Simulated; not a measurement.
# SnO2: a line through a two-coordinate scan

Aim: follow the energy of SnO₂ (I4/m, No. 87; 12 atoms in the cell) along one coordinate, lattice constant a (and b), with the other held at lattice constant c = 3.034 Å.

Program: an electronic-structure code. Level of theory: DFT PBE, scalar-relativistic, plane waves, PAW. These are calculated values, not measurements.

1 further run of the same task is left out (set aside as unsound or not needed).

## Step 1: The structure to begin with

It takes space group I4/m (No. 87, tetragonal). Conventional cell: a = 10.807 Å, b = 10.807 Å, c = 3.228 Å, α = 90.00°, β = 90.00°, γ = 90.00°. Sn (site symmetry m) is surrounded by 6 O at 2.07 to 2.14 Å. O (site symmetry m) is surrounded by 3 Sn at 2.07 to 2.11 Å. O (site symmetry m) is surrounded by 3 Sn at 2.10 to 2.14 Å.

Structure file:

```cif
data_structure
_symmetry_space_group_name_H-M 'P 1'
_symmetry_Int_Tables_number 1
_cell_length_a 7.8102
_cell_length_b 7.8102
_cell_length_c 7.8102
_cell_angle_alpha 92.448
_cell_angle_beta 92.448
_cell_angle_gamma 156.146
_cell_volume 188.51
loop_
_atom_site_label
_atom_site_type_symbol
_atom_site_fract_x
_atom_site_fract_y
_atom_site_fract_z
_atom_site_occupancy
Sn1 Sn 0.34940 0.16603 0.51543 1
Sn2 Sn 0.83397 0.34940 0.18338 1
Sn3 Sn 0.16603 0.65060 0.81662 1
Sn4 Sn 0.65060 0.83397 0.48457 1
O1 O 0.16049 0.45873 0.61922 1
O2 O 0.54127 0.16049 0.70176 1
O3 O 0.45873 0.83951 0.29824 1
O4 O 0.83951 0.54127 0.38078 1
O5 O 0.84373 0.79021 0.63395 1
O6 O 0.20979 0.84373 0.05352 1
O7 O 0.15627 0.20979 0.36605 1
O8 O 0.79021 0.15627 0.94648 1
```

It goes back to an entry of the Materials Project, which need not be the stable form.

This cell was relaxed beforehand with the same method: volume 15.71 Å³/atom, gap on the mesh 1.72 eV.

## Step 2: The scan

The energy is mapped over the lattice constants a and c of the conventional cell.

- lattice constant a (and b): 5 values from 10.050 to 11.563 Å
- lattice constant c: 5 values from 2.841 to 3.616 Å

Nothing else is relaxed (fractional coordinates fixed). Energies count from the relaxed crystal. Points are written as (first, second).

## Step 3: The run at (10.050 Å, 3.034 Å)

The input, input.yaml:

```yaml
crystal:
  lattice:
    - [-5.02515, 5.02515, 1.51725]
    - [5.02515, -5.02515, 1.51725]
    - [5.02515, 5.02515, -1.51725]
  atoms:
    - { symbol: Sn, position: [0.3494020669, 0.1660259167, 0.5154279836] }
    - { symbol: Sn, position: [0.8339740833, 0.3494020669, 0.1833761502] }
    - { symbol: Sn, position: [0.1660259167, 0.6505979331, 0.8166238498] }
    - { symbol: Sn, position: [0.6505979331, 0.8339740833, 0.4845720164] }
    - { symbol: O, position: [0.1604917127, 0.4587329145, 0.6192246272] }
    - { symbol: O, position: [0.5412670855, 0.1604917127, 0.7017587982] }
    - { symbol: O, position: [0.4587329145, 0.8395082873, 0.2982412019] }
    - { symbol: O, position: [0.8395082873, 0.5412670855, 0.3807753728] }
    - { symbol: O, position: [0.843731647, 0.7902137866, 0.6339454336] }
    - { symbol: O, position: [0.2097862134, 0.843731647, 0.0535178604] }
    - { symbol: O, position: [0.156268353, 0.2097862134, 0.3660545664] }
    - { symbol: O, position: [0.7902137866, 0.156268353, 0.9464821396] }
basis:
  ecutwfc: 520.0
kpoints:
  mp_grid: { grid: [10, 10, 10] }
hamiltonian:
  xc: pbe
  pseudopotentials: { kind: paw, paw: { folder: soft_1 } }
scf:
  occupations: { method: gaussian, width: 0.05 }
output:
  forces: true
  stress: true
  eigenvalues: true
```

The run is started by

```console
$ dft run input.yaml --threads 4 --pin off --max-ram 8192MiB --backend cpu --events-out ev --progress --plain --runs-dir out
```

Standard output (excerpt; [...] marks lines left out):

```text
Warning: RAYON_NUM_THREADS=4 ignored (pool sized by the plan → 4); use --threads N
[...]
Pseudopotentials: kind: paw
Pseudopotential: Sn, paw, valence charge 14, recommended cutoff 420 eV (normal), <dir>
Pseudopotential: O, paw, valence charge 6, recommended cutoff 420 eV (normal), <dir>
Functional definition: PBE
[...]
Crystal: 12 atoms, lattice volume = 153.255 Å³
Basis set: ecut = 520 eV, 4173 PW (Γ), FFT grids on a1+a2, a2, a3, exchange–correlation on 48×120×120 points (8 copies of the dense FFT grid, shifted against one another)
Bands: 64, of which v1, the nominal top of the filled ones, is band 52 counted from 1 (51 counted from 0)
Symmetry: 8 space group operations
[...]
E sigma→0 (E₀):  -28631.458918 eV
Fermi energy:    9.467198 eV
[...]
--- Forces (eV/Å), atoms counted from 1 ---
  atom   1  Sn    -0.50375832     0.02989271     0.00000000
  atom   2  Sn     0.02989271     0.50375832     0.00000000
  atom   3  Sn    -0.02989271    -0.50375832     0.00000000
  atom   4  Sn     0.50375832    -0.02989271     0.00000000
  atom   5  O      0.36498591     0.14204979    -0.00000000
  atom   6  O      0.14204979    -0.36498591     0.00000000
  atom   7  O     -0.14204979     0.36498591     0.00000000
  atom   8  O     -0.36498591    -0.14204979     0.00000000
[...]
--- Stress (GPa, compression-positive) ---
       42.061090      -0.000000       0.000000
        0.000000      42.061090      -0.000000
        0.000000       0.000000      53.034164
  P = ⅓ Tr σ = 45.7188 GPa (457.188 kbar)
--- Band table (eV; the first three rows and the last of 144) ---
[...]
```

Run time: 31 s. Hardware: 4 threads of Arm Neoverse V2, shared host; peak memory 1.5 GiB.

On the map this point reads 342 meV/atom.

## Step 4: Point (10.429 Å, 3.034 Å)

input.yaml: that of step 3 with these lines changed.

```diff
@@ -2,5 +2,5 @@
   lattice:
-    - [-5.02515, 5.02515, 1.51725]
-    - [5.02515, -5.02515, 1.51725]
-    - [5.02515, 5.02515, -1.51725]
+    - [-5.2143, 5.2143, 1.51725]
+    - [5.2143, -5.2143, 1.51725]
+    - [5.2143, 5.2143, -1.51725]
   atoms:
```

The run is started by

```console
$ dft run input.yaml --threads 4 --pin off --max-ram 8192MiB --backend cpu --events-out ev --progress --plain --runs-dir out
```

Standard output (excerpt; [...] marks lines left out):

```text
Warning: RAYON_NUM_THREADS=4 ignored (pool sized by the plan → 4); use --threads N
[...]
[... 4 set-up lines as earlier in the session ...]
[...]
Crystal: 12 atoms, lattice volume = 165.010 Å³
[...]
  atom   5  O      0.56744010     0.10343808    -0.00000000
  atom   6  O      0.10343808    -0.56744010     0.00000000
  atom   7  O     -0.10343808     0.56744010     0.00000000
  atom   8  O     -0.56744010    -0.10343808     0.00000000
[...]
--- Stress (GPa, compression-positive) ---
       21.660085      -0.000000       0.000000
        0.000000      21.660085       0.000000
        0.000000       0.000000      35.690779
  P = ⅓ Tr σ = 26.3370 GPa (263.370 kbar)
--- Band table (eV; the first three rows and the last of 144) ---
[...]
```

Run time: 30 s. Hardware: 4 threads of Arm Neoverse V2, shared host; peak memory 1.5 GiB.

Energy on the map's scale: 151 meV/atom.

## Step 5: Changed: ecutwfc 700 eV, occupations.method fermi_dirac, occupations.width 0.1

input.yaml: that of step 4 with these lines changed.

```diff
@@ -19,3 +19,3 @@
 basis:
-  ecutwfc: 520.0
+  ecutwfc: "700 eV"
 kpoints:
@@ -26,6 +26,6 @@
 scf:
-  occupations: { method: gaussian, width: 0.05 }
+  occupations: { method: fermi_dirac, width: 0.1 }
 output:
   forces: true
+  eigenvalues: true
   stress: true
-  eigenvalues: true
```

The run is started by

```console
$ dft run input.yaml --threads 4 --pin off --max-ram 8192MiB --backend cpu --events-out ev --progress --plain --runs-dir out
```

Standard output (excerpt; [...] marks lines left out):

```text
Warning: RAYON_NUM_THREADS=4 ignored (pool sized by the plan → 4); use --threads N
[...]
[... 4 set-up lines as earlier in the session ...]
[...]
Crystal: 12 atoms, lattice volume = 165.010 Å³
[...]
  atom   5  O      0.56706182     0.10328388     0.00000000
  atom   6  O      0.10328388    -0.56706182     0.00000000
  atom   7  O     -0.10328388     0.56706182     0.00000000
  atom   8  O     -0.56706182    -0.10328388     0.00000000
[...]
--- Stress (GPa, compression-positive) ---
       21.646770       0.000000       0.000000
       -0.000000      21.646770      -0.000000
        0.000000       0.000000      35.671270
  P = ⅓ Tr σ = 26.3216 GPa (263.216 kbar)
--- Band table (eV; the first three rows and the last of 144) ---
[...]
```

Run time: 47 s. Hardware: 4 threads of Arm Neoverse V2, shared host; peak memory 2.2 GiB.

| run | ending | energy change | pressure (GPa) | gap (eV) | force (eV/Å) | cycles | time |
| --- | --- | --- | --- | --- | --- | --- | --- |
| step 4 | converged | 0 | 26.3 | 3.00 | 1.90 | 10 | 30 s |
| variant | converged | -0.7 meV/atom (σ→0) | 26.3 | 3.00 | 1.90 | 10 | 47 s |

Changing the cutoff and smearing moves the energy by -0.7 meV/atom (σ→0 values). Cost: 47 s against 30 s.

## Step 6: Point (10.807 Å, 3.034 Å)

input.yaml: that of step 4 with these lines changed.

```diff
@@ -2,5 +2,5 @@
   lattice:
-    - [-5.2143, 5.2143, 1.51725]
-    - [5.2143, -5.2143, 1.51725]
-    - [5.2143, 5.2143, -1.51725]
+    - [-5.4033993091, 5.4033993091, 1.51725]
+    - [5.4033993091, -5.4033993091, 1.51725]
+    - [5.4033993091, 5.4033993091, -1.51725]
   atoms:
```

The run is started by

```console
$ dft run input.yaml --threads 4 --pin off --max-ram 8192MiB --backend cpu --events-out ev --progress --plain --runs-dir out
```

Standard output (excerpt; [...] marks lines left out):

```text
Warning: RAYON_NUM_THREADS=4 ignored (pool sized by the plan → 4); use --threads N
[...]
[... 4 set-up lines as earlier in the session ...]
[...]
Crystal: 12 atoms, lattice volume = 177.195 Å³
[...]
  atom   5  O      0.45494306     0.06285669     0.00000000
  atom   6  O      0.06285669    -0.45494306     0.00000000
  atom   7  O     -0.06285669     0.45494306     0.00000000
  atom   8  O     -0.45494306    -0.06285669     0.00000000
[...]
--- Stress (GPa, compression-positive) ---
        7.197301      -0.000000       0.000000
        0.000000       7.197301      -0.000000
        0.000000      -0.000000      23.028959
  P = ⅓ Tr σ = 12.4745 GPa (124.745 kbar)
--- Band table (eV; the first three rows and the last of 144) ---
[...]
```

Wall time 34 s (4 threads of Arm Neoverse V2, shared host); peak memory 1.6 GiB.

Energy on the map's scale: 63 meV/atom.

## Step 7: Changing settings: symmetry.detect false, ecutwfc 33.1 Ry

input.yaml: that of step 6 with these lines changed.

```diff
@@ -18,4 +18,5 @@
     - { symbol: O, position: [0.7902137866, 0.156268353, 0.9464821396] }
+  symmetry: { detect: false }
 basis:
-  ecutwfc: 520.0
+  ecutwfc: "33.1 Ry"
 kpoints:
@@ -29,3 +30,3 @@
   forces: true
+  eigenvalues: true
   stress: true
-  eigenvalues: true
```

The run is started by

```console
$ dft run input.yaml --threads 4 --pin off --max-ram 8192MiB --backend cpu --events-out ev --progress --plain --runs-dir out
```

Standard output (excerpt; [...] marks lines left out):

```text
Warning: RAYON_NUM_THREADS=4 ignored (pool sized by the plan → 4); use --threads N
[...]
[... 4 set-up lines as earlier in the session ...]
[...]
Crystal: 12 atoms, lattice volume = 177.195 Å³
[...]
  atom   5  O      0.45543249     0.06272259    -0.00000000
  atom   6  O      0.06272571    -0.45540346    -0.00000000
  atom   7  O     -0.06272131     0.45537923     0.00000000
  atom   8  O     -0.45541581    -0.06272092     0.00000001
[...]
--- Stress (GPa, compression-positive) ---
        7.199944      -0.000012      -0.000000
       -0.000012       7.199923      -0.000000
       -0.000000      -0.000000      23.035522
  P = ⅓ Tr σ = 12.4785 GPa (124.785 kbar)
--- Band table (eV; the first three rows and the last of 504) ---
[...]
```

Run time: 2.7 min. Hardware: 4 threads of Arm Neoverse V2, shared host; peak memory 3.7 GiB.

| run | ending | energy change | pressure (GPa) | gap (eV) | force (eV/Å) | cycles | time |
| --- | --- | --- | --- | --- | --- | --- | --- |
| step 6 | converged | 0 | 12.5 | 2.44 | 0.81 | 10 | 34 s |
| variant | converged | +0.4 meV/atom | 12.5 | 2.44 | 0.81 | 10 | 2.7 min |

Changing the use of symmetry and cutoff leaves the energy as it was (+0.4 meV/atom). Cost: 2.7 min against 34 s.

(Part 1 of 2 ends here.)
